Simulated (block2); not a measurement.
# InCl (SMILES [Cl][In]): DMRG/STO-3G, part 2 of 2

block2 0.5.4. Earlier steps stand in the parts before.

## (3) The doublet cation: a single-point energy at DMRG/STO-3G

File job.py:

```python
import numpy as np
from pyscf import cc, dft, gto, mcscf, mp, scf
from pyblock2._pyscf.ao2mo import integrals as itg
from pyblock2.driver.core import DMRGDriver, SymmetryTypes

geom = """
Cl     0.00000000     0.00000000    -0.02632388
In     0.00000000     0.00000000     4.53456791
"""
mol = gto.M(
    atom=geom,
    basis="sto-3g",
    unit="bohr",
    charge=1,
    spin=1,
    verbose=4,
)
print("basis functions          = %d" % (mol.nao))
mf = scf.ROHF(mol)
mf.conv_tol = 1e-10
mf.max_cycle = 200
mf.kernel()
if not mf.converged:
    mf = mf.newton().run(mf.mo_coeff, mf.mo_occ)
print("E(HF)                    = %.10f" % (mf.e_tot))
# MP2, CCSD and CCSD(T) with the same frozen core
ref = scf.UHF(mol).run(mf.make_rdm1(), conv_tol=1e-10)
pt = mp.MP2(ref, frozen=23).run()
mycc = cc.CCSD(ref, frozen=23)
mycc.max_cycle = 150
mycc.kernel()
print("E(MP2)                   = %.10f" % (pt.e_tot))
if mycc.converged:
    print("E(CCSD)                  = %.10f" % (mycc.e_tot))
    print("E(CCSD(T))               = %.10f" % (mycc.e_tot + mycc.ccsd_t()))
# a few density functionals on the same geometry and basis
ks = dft.UKS(mol, xc="camb3lyp").set(conv_tol=1e-9, verbose=3).run(mf.make_rdm1())
if ks.converged:
    print(f"E(CAM-B3LYP)             = {ks.e_tot:.8f}")
ks = dft.UKS(mol, xc="pbe0").set(conv_tol=1e-9, verbose=3).run(mf.make_rdm1())
if ks.converged:
    print(f"E(PBE0)                  = {ks.e_tot:.8f}")
ks = dft.UKS(mol, xc="tpss").set(conv_tol=1e-9, verbose=3).run(mf.make_rdm1())
if ks.converged:
    print(f"E(TPSS)                  = {ks.e_tot:.8f}")
# natural orbitals of MP2 give a compact matrix product state
occ_no, mo = mcscf.addons.make_natural_orbitals(mp.MP2(mf.to_uhf(), frozen=23).run())
mf.mo_coeff = mo
ncas, n_elec, spin, ecore, h1e, g2e, orb_sym = itg.get_rhf_integrals(mf, ncore=23, ncas=13, pg_symm=False, g2e_symm=1)
driver = DMRGDriver(scratch="./tmp", symm_type=SymmetryTypes.SU2, stack_mem=1500 << 20, n_threads=1)
# order the orbitals along the chain
idx = driver.orbital_reordering(h1e, g2e, method="fiedler")
print("orbital order:", idx.tolist())
h1e = h1e[np.ix_(idx, idx)]
g2e = g2e[np.ix_(idx, idx, idx, idx)]
orb_sym = np.array(orb_sym)[idx]
driver.initialize_system(n_sites=ncas, n_elec=n_elec, spin=spin, orb_sym=orb_sym)
mpo = driver.get_qc_mpo(h1e=h1e, g2e=g2e, ecore=ecore, iprint=1)
occs = np.array([1.7] * 9 + [1.0] * 1 + [0.3] * 3)[idx]
ket = driver.get_random_mps(tag="GS", bond_dim=112, nroots=1, occs=occs)
bond_dims = [112] * 3 + [150] * 2
noises = [0.0001] * 3 + [1e-05] * 2 + [0]
thrds = [1e-09] * 5
e = driver.dmrg(mpo, ket, n_sweeps=11, tol=1e-06, bond_dims=bond_dims, noises=noises, thrds=thrds, iprint=1)
ms, dws, es = driver.get_dmrg_results()
print("DW                       = %.3e" % (dws[-1]))
print("total energy             = %.10f" % (e))
dm1 = driver.get_1pdm(ket)
print("NOONs                    =", np.round(np.linalg.eigvalsh(dm1)[::-1], 5).tolist())
c_act = mf.mo_coeff[:, 23:36][:, idx]
dm_ao = c_act @ dm1 @ c_act.T + 2 * mf.mo_coeff[:, :23] @ mf.mo_coeff[:, :23].T
print("dipole / D               =", np.round(scf.hf.dip_moment(mol, dm_ao, verbose=0), 4).tolist())
print("largest bipartite entropy = %.4f" % (max(driver.get_bipartite_entanglement(ket))))
csf, coef = driver.get_csf_coefficients(ket, cutoff=0.05, iprint=1)
print(f"c0^2                     = {np.max(np.abs(coef)) ** 2:.4f}")
# exact diagonalisation in the same space
ci = mcscf.CASCI(mf, 13, (10, 9))
ci.fix_spin_(ss=0.75)
ci.fcisolver.conv_tol = 1e-10
ci.fcisolver.max_cycle = 200
ci.kernel()
print("E(FCI)                   = %.10f" % (ci.e_tot))
```

Launch:

```bash
$ python job.py
```

Log:

```text
[INPUT] verbose = 4
[INPUT] num. atoms = 2
[INPUT] num. electrons = 65
[INPUT] charge = 1
[INPUT] spin (= nelec alpha-beta = 2S) = 1
[INPUT] symmetry False subgroup None
[INPUT] Mole.unit = bohr
[INPUT] Symbol           X                Y                Z      unit          X                Y                Z       unit  Magmom
[INPUT]  1 Cl     0.000000000000   0.000000000000  -0.013929997399 AA    0.000000000000   0.000000000000  -0.026323880000 Bohr   0.0
[INPUT]  2 In     0.000000000000   0.000000000000   2.399589999341 AA    0.000000000000   0.000000000000   4.534567910000 Bohr   0.0

nuclear repulsion = 182.639720114912
number of shells = 16
number of NR pGTOs = 108
number of NR cGTOs = 36
basis = sto-3g
ecp = {}
CPU time:         0.56
basis functions          = 36

******** <class 'pyscf.scf.rohf.ROHF'> ********
method = ROHF
initial guess = minao
damping factor = 0
level_shift factor = 0
DIIS = <class 'pyscf.scf.diis.CDIIS'>
diis_start_cycle = 1
diis_space = 8
diis_damp = 0
SCF conv_tol = 1e-10
SCF conv_tol_grad = None
SCF max_cycles = 200
direct_scf = True
direct_scf_tol = 1e-13
chkfile to save SCF result = tmp0wxctr4d
max_memory 1800 MB (current use 109 MB)
num. doubly occ = 32  num. singly occ = 1
Set gradient conv threshold to 1e-05
init E= -6121.54303472238
[... the frontier-level lines of each cycle are left out ...]
cycle= 1 E= -6137.30026813646  delta_E= -15.8  |g|= 0.226  |ddm|= 1.36
cycle= 2 E= -6137.32245043716  delta_E= -0.0222  |g|= 0.039  |ddm|= 0.396
cycle= 3 E= -6137.32628030327  delta_E= -0.00383  |g|= 0.018  |ddm|= 0.168
cycle= 4 E= -6137.32702602103  delta_E= -0.000746  |g|= 0.00708  |ddm|= 0.069
cycle= 5 E= -6137.32721315728  delta_E= -0.000187  |g|= 0.00109  |ddm|= 0.0593
cycle= 6 E= -6137.3272150668  delta_E= -1.91e-06  |g|= 0.000386  |ddm|= 0.00766
cycle= 7 E= -6137.32721563857  delta_E= -5.72e-07  |g|= 8.04e-05  |ddm|= 0.00263
cycle= 8 E= -6137.32721565197  delta_E= -1.34e-08  |g|= 6.52e-06  |ddm|= 0.000384
cycle= 9 E= -6137.32721565209  delta_E= -1.15e-10  |g|= 1.66e-06  |ddm|= 3.24e-05
cycle= 10 E= -6137.32721565209  delta_E=    0  |g|= 1.68e-07  |ddm|= 8.58e-06
Extra cycle  E= -6137.32721565209  delta_E= -3.64e-12  |g|= 7.09e-08  |ddm|= 5.43e-07
converged SCF energy = -6137.32721565209
E(HF)                    = -6137.3272156521

******** <class 'pyscf.scf.uhf.UHF'> ********
method = UHF
initial guess = minao
damping factor = 0
level_shift factor = 0
DIIS = <class 'pyscf.scf.diis.CDIIS'>
diis_start_cycle = 1
diis_space = 8
diis_damp = 0
SCF conv_tol = 1e-10
SCF conv_tol_grad = None
SCF max_cycles = 50
direct_scf = True
direct_scf_tol = 1e-13
chkfile to save SCF result = tmpvkvan6bj
max_memory 1800 MB (current use 116 MB)
number electrons alpha = 33  beta = 32
Set gradient conv threshold to 1e-05
init E= -6137.32721565209
cycle= 1 E= -6137.32814424788  delta_E= -0.000929  |g|= 0.0114  |ddm|= 0.059
cycle= 2 E= -6137.32845845235  delta_E= -0.000314  |g|= 0.00717  |ddm|= 0.0346
cycle= 3 E= -6137.32869649641  delta_E= -0.000238  |g|= 0.0024  |ddm|= 0.0533
cycle= 4 E= -6137.32873715213  delta_E= -4.07e-05  |g|= 0.000596  |ddm|= 0.0264
cycle= 5 E= -6137.32873939986  delta_E= -2.25e-06  |g|= 0.000128  |ddm|= 0.007
cycle= 6 E= -6137.32873944977  delta_E= -4.99e-08  |g|= 3.53e-05  |ddm|= 0.000642
cycle= 7 E= -6137.32873945284  delta_E= -3.07e-09  |g|= 6.47e-06  |ddm|= 0.000174
cycle= 8 E= -6137.32873945297  delta_E= -1.29e-10  |g|= 1.92e-06  |ddm|= 3.81e-05
cycle= 9 E= -6137.32873945298  delta_E= -8.19e-12  |g|= 3.57e-07  |ddm|= 8.08e-06
Extra cycle  E= -6137.32873945298  delta_E=    0  |g|= 1.71e-07  |ddm|= 1e-06
converged SCF energy = -6137.32873945298  <S^2> = 0.76129402  2S+1 = 2.0112623

******** <class 'pyscf.mp.ump2.UMP2'> ********
nocc = (np.int64(10), np.int64(9)), nmo = (13, 13)
frozen orbitals 23
max_memory 1800 MB (current use 127 MB)
E(UMP2) = -6137.34565918487  E_corr = -0.0169197318937889
E(SCS-UMP2) = -6137.34662263882  E_corr = -0.0178831858419289
E_corr(same-spin) = -0.00279287588148204
E_corr(oppo-spin) = -0.0141268560123068

******** <class 'pyscf.cc.uccsd.UCCSD'> ********
CC2 = 0
CCSD nocc = (np.int64(10), np.int64(9)), nmo = (13, 13)
frozen orbitals 23
max_cycle = 150
direct = 0
conv_tol = 1e-07
conv_tol_normt = 1e-06
diis_space = 6
diis_start_cycle = 0
diis_start_energy_diff = 1e+09
max_memory 1800 MB (current use 127 MB)
Init t2, MP2 energy = -0.0169197319092972
Init E_corr(UCCSD) = -0.0169197319093396
cycle = 1  E_corr(UCCSD) = -0.0201704865813043  dE = -0.00325075467  norm(t1,t2) = 0.0661468
cycle = 2  E_corr(UCCSD) = -0.0228413990579212  dE = -0.00267091248  norm(t1,t2) = 0.0309471
cycle = 3  E_corr(UCCSD) = -0.024472387853001  dE = -0.0016309888  norm(t1,t2) = 0.0200952
cycle = 4  E_corr(UCCSD) = -0.025340580332274  dE = -0.000868192479  norm(t1,t2) = 0.0082624
cycle = 5  E_corr(UCCSD) = -0.0253769904549437  dE = -3.64101227e-05  norm(t1,t2) = 0.00384425
cycle = 6  E_corr(UCCSD) = -0.0254726890598797  dE = -9.56986049e-05  norm(t1,t2) = 0.00111976
cycle = 7  E_corr(UCCSD) = -0.0254404101532052  dE = 3.22789067e-05  norm(t1,t2) = 0.000434713
cycle = 8  E_corr(UCCSD) = -0.0254442792449187  dE = -3.86909171e-06  norm(t1,t2) = 0.000153515
cycle = 9  E_corr(UCCSD) = -0.0254426603353129  dE = 1.61890961e-06  norm(t1,t2) = 6.16466e-05
cycle = 10  E_corr(UCCSD) = -0.0254438197924225  dE = -1.15945711e-06  norm(t1,t2) = 2.53972e-05
cycle = 11  E_corr(UCCSD) = -0.0254437491505579  dE = 7.06418646e-08  norm(t1,t2) = 1.16646e-05
cycle = 12  E_corr(UCCSD) = -0.0254437002184983  dE = 4.89320596e-08  norm(t1,t2) = 3.87141e-06
cycle = 13  E_corr(UCCSD) = -0.0254436197803663  dE = 8.0438132e-08  norm(t1,t2) = 1.57691e-06
cycle = 14  E_corr(UCCSD) = -0.0254436180904642  dE = 1.6899021e-09  norm(t1,t2) = 6.34142e-07
UCCSD converged
E(UCCSD) = -6137.354183071066  E_corr = -0.02544361809046419
E(MP2)                   = -6137.3456591849
E(CCSD)                  = -6137.3541830711
UCCSD(T) correction = -0.00186328078962088
E(CCSD(T))               = -6137.3560463519
radial grids:
    Treutler-Ahlrichs [JCP 102, 346 (1995); DOI:10.1063/1.469408] (M4) radial grids

becke partition: Becke, JCP 88, 2547 (1988); DOI:10.1063/1.454033
pruning grids: <function nwchem_prune at 0xf52c611dc180>
grids dens level: 3
symmetrized grids: False
atomic radii adjust function: <function treutler_atomic_radii_adjust at 0xf52c611dc680>
tot grids = 40760
converged SCF energy = -6140.00257924146  <S^2> = 0.75529552  2S+1 = 2.0052885
E(CAM-B3LYP)             = -6140.00257924
radial grids:
    Treutler-Ahlrichs [JCP 102, 346 (1995); DOI:10.1063/1.469408] (M4) radial grids

becke partition: Becke, JCP 88, 2547 (1988); DOI:10.1063/1.454033
pruning grids: <function nwchem_prune at 0xf52c611dc180>
grids dens level: 3
symmetrized grids: False
atomic radii adjust function: <function treutler_atomic_radii_adjust at 0xf52c611dc680>
tot grids = 40760
converged SCF energy = -6139.44048390604  <S^2> = 0.75400182  2S+1 = 2.0039978
E(PBE0)                  = -6139.44048391
radial grids:
    Treutler-Ahlrichs [JCP 102, 346 (1995); DOI:10.1063/1.469408] (M4) radial grids

becke partition: Becke, JCP 88, 2547 (1988); DOI:10.1063/1.454033
pruning grids: <function nwchem_prune at 0xf52c611dc180>
grids dens level: 3
symmetrized grids: False
atomic radii adjust function: <function treutler_atomic_radii_adjust at 0xf52c611dc680>
tot grids = 40760
converged SCF energy = -6139.59854108426  <S^2> = 0.75320305  2S+1 = 2.0032005
E(TPSS)                  = -6139.59854108

******** <class 'pyscf.mp.ump2.UMP2'> ********
nocc = (np.int64(10), np.int64(9)), nmo = (13, 13)
frozen orbitals 23
max_memory 1800 MB (current use 146 MB)
E(UMP2) = -6137.34387077728  E_corr = -0.0166551251910232
E(SCS-UMP2) = -6137.34476414805  E_corr = -0.0175484959656442
E_corr(same-spin) = -0.00281267799644257
E_corr(oppo-spin) = -0.0138424471945806
orbital order: [6, 7, 5, 8, 10, 9, 12, 11, 4, 2, 3, 1, 0]
integral symmetrize error =  0.0
integral cutoff error =  0.0
mpo terms =      16585

Build MPO | Nsites =    13 | Nterms =      16585 | Algorithm = FastBIP | Cutoff = 1.00e-20
 Site =     0 /    13 .. Mmpo =    14 DW = 0.00e+00 NNZ =       14 SPT = 0.0000 Tmvc = 0.001 T = 0.003
 Site =     1 /    13 .. Mmpo =    48 DW = 0.00e+00 NNZ =      211 SPT = 0.6860 Tmvc = 0.001 T = 0.004
 Site =     2 /    13 .. Mmpo =    70 DW = 0.00e+00 NNZ =      452 SPT = 0.8655 Tmvc = 0.001 T = 0.005
 Site =     3 /    13 .. Mmpo =   100 DW = 0.00e+00 NNZ =      772 SPT = 0.8897 Tmvc = 0.001 T = 0.006
 Site =     4 /    13 .. Mmpo =   138 DW = 0.00e+00 NNZ =     1133 SPT = 0.9179 Tmvc = 0.002 T = 0.006
 Site =     5 /    13 .. Mmpo =   184 DW = 0.00e+00 NNZ =     1495 SPT = 0.9411 Tmvc = 0.002 T = 0.007
 Site =     6 /    13 .. Mmpo =   184 DW = 0.00e+00 NNZ =     7186 SPT = 0.7877 Tmvc = 0.002 T = 0.012
 Site =     7 /    13 .. Mmpo =   138 DW = 0.00e+00 NNZ =     1509 SPT = 0.9406 Tmvc = 0.001 T = 0.004
 Site =     8 /    13 .. Mmpo =   100 DW = 0.00e+00 NNZ =     1140 SPT = 0.9174 Tmvc = 0.000 T = 0.003
 Site =     9 /    13 .. Mmpo =    70 DW = 0.00e+00 NNZ =      768 SPT = 0.8903 Tmvc = 0.000 T = 0.002
 Site =    10 /    13 .. Mmpo =    48 DW = 0.00e+00 NNZ =      453 SPT = 0.8652 Tmvc = 0.000 T = 0.001
 Site =    11 /    13 .. Mmpo =    14 DW = 0.00e+00 NNZ =      211 SPT = 0.6860 Tmvc = 0.000 T = 0.001
 Site =    12 /    13 .. Mmpo =     1 DW = 0.00e+00 NNZ =       14 SPT = 0.0000 Tmvc = 0.000 T = 0.000
Ttotal =      0.054 Tmvc-total = 0.011 MPO bond dimension =   184 MaxDW = 0.00e+00
NNZ =        15358 SIZE =       134332 SPT = 0.8857

Rank =     0 Ttotal =      0.056 MPO method = FastBipartite bond dimension =     184 NNZ =        15358 SIZE =       134332 SPT = 0.8857

Sweep =    0 | Direction =  forward | Bond dimension =  112 | Noise =  1.00e-04 | Dav threshold =  1.00e-09
Time elapsed =      5.882 | E =   -6137.3554464690 | DW = 3.15696e-07

Sweep =    1 | Direction = backward | Bond dimension =  112 | Noise =  1.00e-04 | Dav threshold =  1.00e-09
Time elapsed =      8.875 | E =   -6137.3565870727 | DE = -1.14e-03 | DW = 3.70160e-07

Sweep =    2 | Direction =  forward | Bond dimension =  112 | Noise =  1.00e-04 | Dav threshold =  1.00e-09
Time elapsed =     11.281 | E =   -6137.3566054030 | DE = -1.83e-05 | DW = 4.54609e-07

Sweep =    3 | Direction = backward | Bond dimension =  150 | Noise =  1.00e-05 | Dav threshold =  1.00e-09
Time elapsed =     14.315 | E =   -6137.3566055726 | DE = -1.70e-07 | DW = 4.84026e-08

Sweep =    4 | Direction =  forward | Bond dimension =  150 | Noise =  1.00e-05 | Dav threshold =  1.00e-09
Time elapsed =     17.778 | E =   -6137.3566056364 | DE = -6.37e-08 | DW = 4.39654e-08

Sweep =    5 | Direction = backward | Bond dimension =  150 | Noise =  0.00e+00 | Dav threshold =  1.00e-07
Time elapsed =     20.442 | E =   -6137.3566056384 | DE = -2.04e-09 | DW = 1.33554e-08

DW                       = 1.336e-08
total energy             = -6137.3566056384
NOONs                    = [1.99979, 1.99979, 1.99977, 1.99977, 1.99925, 1.99897, 1.98747, 1.98747, 1.9479, 0.99921, 0.03089, 0.02486, 0.02486]
dipole / D               = [0.0, -0.0, 13.4199]
largest bipartite entropy = 0.3672
DTRIE T =      0.002
Number of CSF =          9 (cutoff =      0.05)
Sum of weights of included CSF =    0.976393803000414

CSF          0 22220-0022222  =   -0.965974305296234
CSF          1 222-020022222  =   -0.106752593023717
CSF          2 222-+-0022222  =    0.088689671683445
CSF          3 22202-0022222  =    0.069726684434137
CSF          4 222-002022222  =    0.068046466401026
CSF          5 222-000222222  =    0.068046465940505
CSF          6 2+220-0-22222  =    0.059314500670762
CSF          7 +2220--022222  =    0.059314489544699
CSF          8 2220-20022222  =    0.053540622228937
c0^2                     = 0.9331

******** <class 'pyscf.mcscf.casci.CASCI'> ********
CAS (10e+9e, 13o), ncore = 23, nvir = 0
natorb = False
canonicalization = True
sorting_mo_energy = False
max_memory 1800 MB (current use 298 MB)
******** <class 'pyscf.fci.addons.SpinPenaltyFCISolver'> ********
max. cycles = 200
conv_tol = 1e-10
davidson only = True
linear dependence = 1e-12
level shift = 0.001
max iter space = 12
max_memory 1800 MB
nroots = 1
pspace_size = 400
spin = None
Density matrix diagonal elements [1.99975918 1.99975918 1.99979087 1.99979087 1.99881421 1.99891731
 1.98641506 1.98641506 1.93685285 1.00806139 0.0335576  0.02593321
 0.02593321]
CASCI converged
CASCI E = -6137.35660566170  E(CI) = -91.7553206155198  S^2 = 0.7500000
E(FCI)                   = -6137.3566056617
```

Run time: 39 s. Hardware: 1 thread of Arm Neoverse V1, shared host; peak memory 0.36 GiB.

## (4) What came out

This closing draws on all 2 parts.

At DMRG/STO-3G, 23 core orbitals frozen:

```
                                          quantity           value
                  run 1, DMRG/STO-3G: total energy  -6137.55796 Eh
                      doublet cation: total energy  -6137.35661 Eh
vertical ionisation energy (to the doublet cation)        5.479 eV
```

The vertical ionisation energy comes to 5.48 eV (126 kcal/mol). In a minimal basis such a difference can be off by several eV, whatever the method. Relativity is left out (run 1, DMRG/STO-3G) although the molecule holds a heavy atom. Relativity is left out (doublet cation) although the molecule holds a heavy atom.
